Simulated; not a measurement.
# CsBe3Ag: a trial structure relaxed, part 2 of 3

Aim: relax a trial structure of CsBe3Ag and see where it ends.

DFT PBE, scalar-relativistic, plane waves, PAW.

### Step 4. Full relaxation

The end of the coarse run is made exact in the group found at a tolerance of 0.06 Å and reduced to its primitive cell.

input.yaml

```yaml
crystal:
  lattice:
    - [5.1704457852, 0.0, 0.0]
    - [0.0, 5.1704457852, 0.0]
    - [0.0, 0.0, 5.1704457852]
  atoms:
    - { symbol: Cs, position: [0.5, 0.5, 0.5] }
    - { symbol: Be, position: [0.0, 0.5, 0.5] }
    - { symbol: Be, position: [0.5, 0.0, 0.5] }
    - { symbol: Be, position: [0.5, 0.5, 0.0] }
    - { symbol: Ag, position: [0.0, 0.0, 0.0] }
basis:
  ecutwfc: 420
kpoints:
  mp_grid: { grid: [8, 8, 8] }
hamiltonian:
  xc: pbe
scf:
  occupations: { method: gaussian, width: 0.1 }
output:
  forces: true
  stress: true
  eigenvalues: true
  write_density: true
  write_potential: true
  elf: true
  volumetric_format: npy
relax:
  adjacent_minimum: "off"
  f_tol: 0.01
  max_steps: 80
  cell: { stress_tol: 0.05 }
```

The run is started by

```console
$ dft run input.yaml --threads 1 --pin off --max-ram 2560MiB --backend cpu --events-out ev --progress --plain --runs-dir out
```

The log of the run:

```text
Warning: RAYON_NUM_THREADS=1 ignored (pool sized by the plan → 1); use --threads N
Engine: dft, x86_64-unknown-linux-gnu
Pseudopotentials: kind: paw
Pseudopotential: Cs, paw, valence charge 9, recommended cutoff 420 eV (normal), Cs.paw
Pseudopotential: Be, paw, valence charge 2, recommended cutoff 420 eV (normal), Be.paw
Pseudopotential: Ag, paw, valence charge 19, recommended cutoff 420 eV (normal), Ag.paw
Functional definition: PBE
  parameter kappa = 0.804
  parameter beta = 0.06672455060314922
  exchange = pbe_x(kappa = kappa, mu = beta*pi^2/3)
  correlation = pbe_c(beta = beta)
Crystal: 5 atoms, lattice volume = 138.224 Å³
Basis set: ecut = 420 eV, 2721 PW (Γ), exchange–correlation on 72×72×72 points (8 copies of the dense FFT grid, shifted against one another)
Bands: 22, of which v1, the nominal top of the filled ones, is band 17 counted from 1 (16 counted from 0)
Symmetry: 48 space group operations
Space group: Pm-3m (ITA 221), of the structure as read, at distance tolerance 5.2e-5 Å
k-points: 35 of 512
Non-local potential: Cs, projectors of the file, l = 0: 3, l = 1: 2, l = 2: 2, l = 3: 2
Non-local potential: Be, projectors of the file, l = 0: 2, l = 1: 2, l = 2: 1
Non-local potential: Ag, projectors of the file, l = 0: 3, l = 1: 2, l = 2: 2, l = 3: 1
PAW form: soft (Blöchl's): semilocal exchange-correlation on the pseudo side does not see the compensation charge
PAW one-centre angular grid: Cs, 194 points (default); XC on 64 Gauss nodes
PAW one-centre angular grid: Be, 110 points (default); XC on 64 Gauss nodes
PAW one-centre angular grid: Ag, 590 points (default); XC on 64 Gauss nodes
Initial density: superposition of atomic densities (neutral atoms: chi_scale 0, normalization atom), corrected by the library's trained network
Initial wavefunctions: pseudopotential atomic-orbital guess
Functional: x = pbe(κ = 0.804, μ = 0.2195149727645171), c = pbe(β = 0.06672455060314922)
SCF iter   1: F=—  HF=-13527.136927 eV  |F-HF|=—  |Δ(HF+E_count)|=         —  Δρ=1.08e-2  dr2=4.07e-1  ethr=1.77e-3  ⟨swp⟩=7.0  Hψ=4163  notcnv=0
preconditioner: auto → Kerker (q_TF=auto, 2.160 Å⁻¹)  [metal: Δε(μ)=0.026 eV  Ē_g=5.950 eV  σ=0.100 eV  W_gap=0.15  n_scr=26 (ndim 8)  ℏωp=15.5 eV  f_vac=0.000  D(μ)=3.16/eV (n_scr^D=18)]
SCF iter   2: F=—  HF=-13527.065333 eV  |F-HF|=—  |Δ(HF+E_count)|=   7.16e-2  Δρ=6.58e-3  dr2=1.62e-1  ethr=1.20e-3  ⟨swp⟩=2.0  Hψ=1166  notcnv=0  defer=20
SCF iter   3: F=—  HF=-13527.023628 eV  |F-HF|=—  |Δ(HF+E_count)|=   4.17e-2  Δρ=1.39e-3  dr2=3.59e-3  ethr=4.76e-4  ⟨swp⟩=2.1  Hψ=1303  notcnv=0  defer=20
SCF iter   4: F=—  HF=-13527.023281 eV  |F-HF|=—  |Δ(HF+E_count)|=   3.48e-4  Δρ=7.43e-4  dr2=8.30e-4  ethr=1.06e-5  ⟨swp⟩=2.0  Hψ=1376  notcnv=0  defer=20
SCF iter   5: F=—  HF=-13527.023190 eV  |F-HF|=—  |Δ(HF+E_count)|=   9.07e-5  Δρ=2.12e-4  dr2=7.06e-5  ethr=2.44e-6  ⟨swp⟩=2.8  Hψ=1420  notcnv=0  defer=19
SCF iter   6: F=—  HF=-13527.023251 eV  |F-HF|=—  |Δ(HF+E_count)|=   6.15e-5  Δρ=4.81e-5  dr2=3.52e-6  ethr=2.08e-7  ⟨swp⟩=2.3  Hψ=1076  notcnv=0  defer=20
SCF iter   7: F=—  HF=-13527.023254 eV  |F-HF|=—  |Δ(HF+E_count)|=   2.56e-6  Δρ=1.31e-5  dr2=3.43e-7  ethr=1.03e-8  ⟨swp⟩=2.3  Hψ=1233  notcnv=0  defer=20
SCF iter   8: F=-13527.023254 eV  HF=-13527.023254 eV  |F-HF|=2.35e-9  |Δ(HF+E_count)|=   2.52e-7  Δρ=3.32e-6  dr2=1.88e-8  ethr=2.94e-10  ⟨swp⟩=11.6  Hψ=5311  notcnv=0
SCF 1 converged in 8 iterations: F = -13527.023254 eV  dr2 = 1.88e-8
relax step   1: F+E_penalty+E_count = -13527.02325417 eV  Δ(F+E_penalty+E_count) = +0.000e0 eV  max|allowed force component| = 1.046e-28 eV/Å  Δτ_max = 0.0000 Å  P = +1.115 GPa  Ω = 138.224 Å³  (8 SCF iters, dr2 threshold 1.00e-7 eV, accepted)
Crystal: 5 atoms, lattice volume = 144.761 Å³
Basis set: ecut = 420 eV, 2801 PW (Γ), exchange–correlation on 72×72×72 points (8 copies of the dense FFT grid, shifted against one another)
Initial density: handed on by an earlier stage of this run
Initial wavefunctions: those handed on with the density
iter 1 solved again at ethr=1.09e-4 eV; its pass at ethr=3.10e-3 eV (dr2=3.70e-2 eV) is discarded
SCF iter   1: F=—  HF=-13527.073371 eV  |F-HF|=—  |Δ(HF+E_count)|=         —  Δρ=3.40e-3  dr2=3.86e-2  ethr=1.09e-4  ⟨swp⟩=1.1  Hψ=4250  notcnv=0
preconditioner: auto → Kerker (q_TF=auto, 2.143 Å⁻¹)  [metal: Δε(μ)=0.008 eV  Ē_g=5.985 eV  σ=0.100 eV  W_gap=0.05  n_scr=26 (ndim 8)  ℏωp=15.1 eV  f_vac=0.000  D(μ)=2.87/eV (n_scr^D=18)]
SCF iter   2: F=—  HF=-13527.064915 eV  |F-HF|=—  |Δ(HF+E_count)|=   8.46e-3  Δρ=1.47e-3  dr2=7.54e-3  ethr=1.09e-4  ⟨swp⟩=2.0  Hψ=952  notcnv=0
SCF iter   3: F=—  HF=-13527.062876 eV  |F-HF|=—  |Δ(HF+E_count)|=   2.04e-3  Δρ=5.63e-4  dr2=1.50e-3  ethr=2.22e-5  ⟨swp⟩=1.9  Hψ=854  notcnv=0
SCF iter   4: F=—  HF=-13527.062482 eV  |F-HF|=—  |Δ(HF+E_count)|=   3.94e-4  Δρ=1.43e-4  dr2=3.93e-5  ethr=4.40e-6  ⟨swp⟩=2.6  Hψ=1204  notcnv=0
SCF iter   5: F=—  HF=-13527.062642 eV  |F-HF|=—  |Δ(HF+E_count)|=   1.60e-4  Δρ=3.77e-5  dr2=4.02e-6  ethr=1.16e-7  ⟨swp⟩=2.1  Hψ=1267  notcnv=0
SCF iter   6: F=-13527.062642 eV  HF=-13527.062642 eV  |F-HF|=1.19e-8  |Δ(HF+E_count)|=   3.36e-7  Δρ=9.03e-6  dr2=1.72e-7  ethr=1.47e-9  ⟨swp⟩=11.4  Hψ=5808  notcnv=0
SCF 2 converged in 6 iterations: F = -13527.062642 eV  dr2 = 1.72e-7
relax step   2: F+E_penalty+E_count = -13527.06264174 eV  Δ(F+E_penalty+E_count) = -3.939e-2 eV  max|allowed force component| = 8.084e-31 eV/Å  Δτ_max = 0.0000 Å  P = +0.860 GPa  Ω = 144.761 Å³  energy of the carried Pulay correction = -6.356e-4 eV  (6 SCF iters, dr2 threshold 5.00e-7 eV, accepted)
Crystal: 5 atoms, lattice volume = 166.625 Å³
Basis set: ecut = 420 eV, 3239 PW (Γ), exchange–correlation on 72×72×72 points (8 copies of the dense FFT grid, shifted against one another)
iter 1 solved again at ethr=9.61e-4 eV; its pass at ethr=3.10e-3 eV (dr2=3.27e-1 eV) is discarded
SCF iter   1: F=—  HF=-13527.255187 eV  |F-HF|=—  |Δ(HF+E_count)|=         —  Δρ=8.79e-3  dr2=3.30e-1  ethr=9.61e-4  ⟨swp⟩=1.0  Hψ=4934  notcnv=0
preconditioner: auto → Kerker (q_TF=auto, 2.093 Å⁻¹)  [metal: Δε(μ)=0.052 eV  Ē_g=5.976 eV  σ=0.100 eV  W_gap=0.29  n_scr=26 (ndim 8)  ℏωp=14.1 eV  f_vac=0.000  D(μ)=2.67/eV (n_scr^D=18)]
SCF iter   2: F=—  HF=-13527.184159 eV  |F-HF|=—  |Δ(HF+E_count)|=   7.10e-2  Δρ=4.02e-3  dr2=7.30e-2  ethr=9.61e-4  ⟨swp⟩=2.0  Hψ=1195  notcnv=0
SCF iter   3: F=—  HF=-13527.164696 eV  |F-HF|=—  |Δ(HF+E_count)|=   1.95e-2  Δρ=1.41e-3  dr2=1.24e-2  ethr=2.15e-4  ⟨swp⟩=1.0  Hψ=1051  notcnv=0  defer=1
SCF iter   4: F=—  HF=-13527.161796 eV  |F-HF|=—  |Δ(HF+E_count)|=   2.90e-3  Δρ=4.43e-4  dr2=4.69e-4  ethr=3.65e-5  ⟨swp⟩=2.2  Hψ=1054  notcnv=0  defer=1
SCF iter   5: F=—  HF=-13527.162360 eV  |F-HF|=—  |Δ(HF+E_count)|=   5.63e-4  Δρ=1.73e-4  dr2=7.39e-5  ethr=1.38e-6  ⟨swp⟩=2.3  Hψ=1193  notcnv=0  defer=1
SCF iter   6: F=—  HF=-13527.162353 eV  |F-HF|=—  |Δ(HF+E_count)|=   6.43e-6  Δρ=4.21e-5  dr2=3.01e-6  ethr=2.17e-7  ⟨swp⟩=2.3  Hψ=1219  notcnv=0  defer=1
SCF iter   7: F=-13527.162353 eV  HF=-13527.162353 eV  |F-HF|=3.31e-8  |Δ(HF+E_count)|=   1.41e-7  Δρ=8.76e-6  dr2=1.14e-7  ethr=1.47e-9  ⟨swp⟩=12.5  Hψ=5976  notcnv=0
SCF 3 converged in 7 iterations: F = -13527.162353 eV  dr2 = 1.14e-7
relax step   3: F+E_penalty+E_count = -13527.16235317 eV  Δ(F+E_penalty+E_count) = -9.971e-2 eV  max|allowed force component| = 1.101e-30 eV/Å  Δτ_max = 0.0000 Å  P = +0.835 GPa  Ω = 166.625 Å³  energy of the carried Pulay correction = -2.565e-3 eV  (7 SCF iters, dr2 threshold 5.00e-7 eV, accepted)
[... 12 lines left out ...]
relax step   4: F+E_penalty+E_count = -13527.27977470 eV  Δ(F+E_penalty+E_count) = -1.174e-1 eV  max|allowed force component| = 9.055e-31 eV/Å  Δτ_max = 0.0000 Å  P = +0.663 GPa  Ω = 190.587 Å³  energy of the carried Pulay correction = -4.388e-3 eV  (7 SCF iters, dr2 threshold 5.00e-7 eV, accepted)
[... 13 lines left out ...]
relax step   5: F+E_penalty+E_count = -13527.33700662 eV  Δ(F+E_penalty+E_count) = -5.723e-2 eV  max|allowed force component| = 8.215e-31 eV/Å  Δτ_max = 0.0000 Å  P = -0.012 GPa  Ω = 216.743 Å³  energy of the carried Pulay correction = -6.104e-3 eV  (8 SCF iters, dr2 threshold 5.00e-7 eV, accepted)
[... 13 lines left out ...]
relax step   6: F+E_penalty+E_count = -13527.40676645 eV  Δ(F+E_penalty+E_count) = -6.976e-2 eV  max|allowed force component| = 3.796e-30 eV/Å  Δτ_max = 0.0000 Å  P = +0.573 GPa  Ω = 216.743 Å³  stress off target by 5.73e-1 GPa  SCF on the basis re-selected at this cell (its energy is not comparable with the rows above)  (8 SCF iters)
[... 14 lines left out ...]
relax step   7: F+E_penalty+E_count = -13527.47948616 eV  Δ(F+E_penalty+E_count) = -7.272e-2 eV  max|allowed force component| = 1.847e-30 eV/Å  Δτ_max = 0.0000 Å  P = +0.337 GPa  Ω = 242.938 Å³  energy of the carried Pulay correction = -1.770e-3 eV  (8 SCF iters, dr2 threshold 5.00e-7 eV, accepted)
[... 13 lines left out ...]
relax step   8: F+E_penalty+E_count = -13527.51473225 eV  Δ(F+E_penalty+E_count) = -3.525e-2 eV  max|allowed force component| = 8.349e-31 eV/Å  Δτ_max = 0.0000 Å  P = +0.065 GPa  Ω = 273.585 Å³  energy of the carried Pulay correction = -4.596e-3 eV  (8 SCF iters, dr2 threshold 2.84e-7 eV, accepted)
[... 13 lines left out ...]
relax step   9: F+E_penalty+E_count = -13527.51545567 eV  Δ(F+E_penalty+E_count) = -7.234e-4 eV  max|allowed force component| = 5.160e-30 eV/Å  Δτ_max = 0.0000 Å  P = -0.002 GPa  Ω = 281.353 Å³  energy of the carried Pulay correction = -5.391e-3 eV  (8 SCF iters, dr2 threshold 1.05e-8 eV, accepted)
iter 1 solved again at ethr=9.36e-6 eV; its pass at ethr=3.10e-3 eV (dr2=3.18e-3 eV) is discarded
SCF iter   1: F=—  HF=-13527.512478 eV  |F-HF|=—  |Δ(HF+E_count)|=         —  Δρ=2.78e-4  dr2=1.39e-5  ethr=9.36e-6  ⟨swp⟩=2.9  Hψ=5750  notcnv=0
eigensolver tolerance schedule: the retry pair's looser diagonalisation over-reported the residual by 228.20 of it (diagonalisation noise at 2.24 of the residual, at the tolerance the schedule requests for it); recorded, not acted on — ethr = c·dr2/N_el stays at c = 1.0e-1
preconditioner: auto → Kerker (q_TF=auto, 1.918 Å⁻¹)  [metal: Δε(μ)=0.019 eV  Ē_g=5.165 eV  σ=0.100 eV  W_gap=0.11  n_scr=32 (ndim 8)  ℏωp=10.8 eV  f_vac=0.032  D(μ)=1.31/eV (n_scr^D=0)]
SCF iter   2: F=—  HF=-13527.519291 eV  |F-HF|=—  |Δ(HF+E_count)|=   6.81e-3  Δρ=1.42e-4  dr2=3.82e-6  ethr=4.09e-8  ⟨swp⟩=2.2  Hψ=1304  notcnv=0
SCF iter   3: F=—  HF=-13527.521260 eV  |F-HF|=—  |Δ(HF+E_count)|=   1.97e-3  Δρ=5.76e-5  dr2=6.13e-7  ethr=1.12e-8  ⟨swp⟩=2.0  Hψ=1102  notcnv=0
SCF iter   4: F=—  HF=-13527.521610 eV  |F-HF|=—  |Δ(HF+E_count)|=   3.50e-4  Δρ=2.73e-6  dr2=3.75e-8  ethr=1.80e-9  ⟨swp⟩=2.1  Hψ=1210  notcnv=0
SCF iter   5: F=—  HF=-13527.521610 eV  |F-HF|=—  |Δ(HF+E_count)|=   2.76e-7  Δρ=1.22e-6  dr2=1.40e-8  ethr=1.10e-10  ⟨swp⟩=2.0  Hψ=1011  notcnv=0
SCF iter   6: F=—  HF=-13527.521610 eV  |F-HF|=—  |Δ(HF+E_count)|=   3.24e-8  Δρ=7.85e-7  dr2=4.65e-9  ethr=4.13e-11  ⟨swp⟩=2.0  Hψ=1007  notcnv=0
SCF iter   7: F=—  HF=-13527.521610 eV  |F-HF|=—  |Δ(HF+E_count)|=   4.89e-9  Δρ=1.24e-7  dr2=1.23e-10  ethr=1.37e-11  ⟨swp⟩=2.0  Hψ=1103  notcnv=0
SCF iter   8: F=-13527.521610 eV  HF=-13527.521610 eV  |F-HF|=1.27e-11  |Δ(HF+E_count)|=  1.84e-10  Δρ=5.33e-8  dr2=2.05e-11  ethr=1.00e-12  ⟨swp⟩=7.1  Hψ=3602  notcnv=0
SCF 10 converged in 8 iterations: F = -13527.521610 eV  dr2 = 2.05e-11
relax step  10: F+E_penalty+E_count = -13527.52161015 eV  Δ(F+E_penalty+E_count) = -6.154e-3 eV  max|allowed force component| = 2.953e-30 eV/Å  Δτ_max = 0.0000 Å  P = +0.028 GPa  Ω = 281.353 Å³  stress off target by 2.79e-2 GPa  SCF on the basis re-selected at this cell (its energy is not comparable with the rows above)  (8 SCF iters)
basis re-selected at this cell: Δ(F+E_penalty+E_count) = -6.154e-3 eV, ΔP = +0.030 GPa vs the last step (what re-selecting the basis moved, of the pressure what is left beyond the Pulay correction that the steps carried, after the strain that the cell walked since its last selection, with what the two solves' SCF thresholds leave and, on support functions, any second-order correction that the steps lacked; it is no measure of the basis error at this ecutwfc). This SCF's stress stands 2.79e-2 GPa from its target on what of the cell is left free (relax.cell.stress_tol is 5.00e-2 GPa) and its largest allowed force component is 2.95e-30 eV/Å (relax.f_tol is 1.00e-2 eV/Å): within both
SCF converged after 8 iterations
Free energy (F): -13527.521610 eV
Harris-Foulkes:  -13527.521610 eV  (|F-HF|=1.27e-11)
Internal energy: -13527.515030 eV  (E = F + TS)
E sigma→0 (E₀):  -13527.518320 eV
Entropy (-TS):   -0.006580 eV (-1.316 meV/atom)
Fermi energy:    0.646960 eV
--- Per-component energies (eV) ---
  E_band       = -630.888908
  E_kinetic    = 700.951534
  E_local      = -5220.486785  (includes V_loc(G=0)·N_el)
  E_nonlocal   = 134.907340
  E_hartree    = 2297.982085
  E_xc         = -400.500994
  E_vxc        = -399.759558  (∫ρ·V_xc dr)
  E_paw        = -9150.987551  (= ΣΔE_a)
  E_vpaw       = -442.465633  (= ΣTr[D̂ρ^β])
  E_aug_tail   = 0.000313  (compensation charges beyond the density's cutoff)
  E_ewald      = -1889.380972
  E_smearing   = -0.006580  (= −TS)
  E_closure    = 0.000000  (closes the sum)
  Σ components = -13527.521610   (vs F -13527.521610, Δ=0.00e0)
--- Forces (eV/Å), atoms counted from 1 ---
  atom   1  Cs     0.00000000    -0.00000000     0.00000000
  atom   2  Be     0.00000000     0.00000000    -0.00000000
  atom   3  Be    -0.00000000     0.00000000    -0.00000000
  atom   4  Be     0.00000000    -0.00000000    -0.00000000
  atom   5  Ag     0.00000000     0.00000000    -0.00000000
  max |Σ_I F_I| component: 3.64e-30 eV/Å
--- Stress (GPa, compression-positive) ---
        0.027892      -0.000000      -0.000000
       -0.000000       0.027892       0.000000
       -0.000000       0.000000       0.027892
  P = ⅓ Tr σ = 0.0279 GPa (0.279 kbar)
--- Band table (eV; the first three rows and the last of 35) ---
  k-point 0: bands = ["-89.8296", "-53.3430", "-53.3430", "-53.3430", "-22.2037", "-9.1577", "-9.1577", "-9.1577", "-2.6729", "-2.2648", "-2.2648", "-2.2425", "-2.2425", "-2.2425", "-1.5387", "-1.5387", "0.9461", "1.5082", "1.5082", "1.5082", "2.5488", "2.5488"]
  k-point 1: bands = ["-89.8296", "-53.3430", "-53.3430", "-53.3430", "-22.2037", "-9.1612", "-9.1574", "-9.1574", "-2.6241", "-2.2623", "-2.2621", "-2.2433", "-2.2433", "-2.2425", "-1.5374", "-1.5226", "0.7655", "1.5215", "1.5215", "1.6861", "2.4502", "2.4502"]
  k-point 2: bands = ["-89.8296", "-53.3430", "-53.3430", "-53.3430", "-22.2037", "-9.1697", "-9.1567", "-9.1567", "-2.4957", "-2.2563", "-2.2559", "-2.2452", "-2.2452", "-2.2423", "-1.5345", "-1.4914", "0.5405", "1.5567", "1.5567", "1.7531", "2.2427", "2.2427"]
  k-point 34: bands = ["-89.8296", "-53.3430", "-53.3430", "-53.3430", "-22.2035", "-9.1769", "-9.1769", "-9.1769", "-2.2690", "-2.2690", "-2.2690", "-2.2330", "-2.2330", "-1.1564", "-1.1564", "-1.1564", "0.5391", "0.5961", "0.6051", "0.6051", "0.6051", "1.3595"]
--- Relaxed structure (8 steps of the walk, 8 accepted, 2 SCFs on fresh bases) ---
  F+E_penalty+E_count = -13527.52161015 eV   max|allowed force component| = 2.953e-30 eV/Å   (the final SCF, on the basis selected at the relaxed cell)
  cell:  # Å, volume = 281.3534 Å³
    - [6.552656418254381, 6.050629908616565e-33, -3.851859888774471e-34]
    - [2.7123513383453573e-33, 6.552656418254381, 1.0271626370065257e-33]
    - [-1.1555579666323415e-33, 1.2839532962581571e-33, 6.552656418254381]
  atoms:
    - { symbol: Cs, position: [0.5, 0.5, 0.5] }
    - { symbol: Be, position: [1.5287535753125834e-34, 0.5, 0.5] }
    - { symbol: Be, position: [0.5, 8.13265861367505e-35, 0.5] }
    - { symbol: Be, position: [0.5, 0.5, -1.6761968135318738e-35] }
    - { symbol: Ag, position: [-1.2726679511421468e-34, 1.3409574508287109e-34, 2.979905446360762e-35] }
```

Run time: 56 s. Hardware: 1 thread of Intel Xeon 6975P-C (Granite Rapids), shared host; peak memory 0.64 GiB.

Step by step:

```
step  E - E(step 1) (eV/cell)  largest force component (eV/Å)  pressure (GPa)  volume (Å³)
   1                   0.0000                          0.0000            1.11       138.22
   2                  -0.0394                          0.0000            0.86       144.76
   3                  -0.1391                          0.0000            0.83       166.63
   4                  -0.2565                          0.0000            0.66       190.59
   5                  -0.3138                          0.0000           -0.01       216.74
   6                  -0.3835                          0.0000            0.57       216.74
   7                  -0.4562                          0.0000            0.34       242.94
   8                  -0.4915                          0.0000            0.06       273.58
   9                  -0.4922                          0.0000            0.00       281.35
  10                  -0.4984                          0.0000            0.03       281.35
```

Step 1 is the start. Steps 6, 10 each repeat the geometry before them on a plane-wave basis chosen anew, so the energy can jump there without any move.

|  | before | after | change |
| --- | --- | --- | --- |
| a (Å) | 5.170 | 6.553 | +26.7 % |
| b (Å) | 5.170 | 6.553 | +26.7 % |
| c (Å) | 5.170 | 6.553 | +26.7 % |
| volume (Å³/atom) | 27.64 | 56.27 | +103.5 % |
| shortest distance (Å) | 2.585 | 3.276 | +26.7 % |
| space group (0.01 Å) | Pm-3m | Pm-3m | same |

The run keeps the 48 symmetry operations of the start, so it could not have lowered the symmetry.

Density in a lattice plane of the grid's cell (edges 6.55 and 6.55 Å, at 0.500 of the third edge), which holds Cs and Be.

Ten even steps from ' ' (0.00 e/Å³) to '@' (1.11 e/Å³):
```
                  ......  ......                
                  ..............                
                      ......                    
                                                
                                                
                    ..::::::..                  
....            ..::==******==::..            ..
........      ..::++%%@@@@@@%%++::..      ......
  ........    ..==%%@@**==**@@%%==..    ........
    ......    ::==@@%%--  --%%@@==::    ......  
  ........    ..==%%@@**==**@@%%==..    ........
........      ..::++%%@@@@@@%%++::..      ......
....            ..::==******==::..            ..
                    ..::::::..                  
                                                
                                                
                      ......                    
                  ..............                
                  ......  ......                
                  ....      ....                
```
Columns run along the first of these edges and rows up along the second, over one cell in 24 and 20 even steps from the bottom left corner. Atoms in the plane (fractional): Cs at (0.50, 0.50), Be at (0.00, 0.50), Be at (0.50, 1.00).

ELF in the same plane.

Ten even steps from '0' (0.00) to '9' (0.99):
```
000003799995359999730000
000001589999999998510000
000000257899999875200000
321000012334443321000012
776310000011211000001367
999741001345654310014799
999961014788888741016999
999972137888788873127999
259983148873137884138995
018983258860006885238981
259983148873137884138995
999972137888788873127999
999961014788888741016999
999741001345654310014799
776310000011211000001367
321000012334443321000012
000000257899999875200000
000001589999999998510000
000003799995359999730000
000013799981018999731000
```
Columns run along the first of these edges and rows up along the second, over one cell in 24 and 20 even steps from the bottom left corner. Atoms in the plane (fractional): Cs at (0.50, 0.50), Be at (0.00, 0.50), Be at (0.50, 1.00).

Both are smooth fields of the valence electrons: close to the nuclei they are not physical.

Maxima of ELF outside the ion cores: 1.00 in the shell around Be, 0.9 Å from Be.

[end of part 2 of 3]
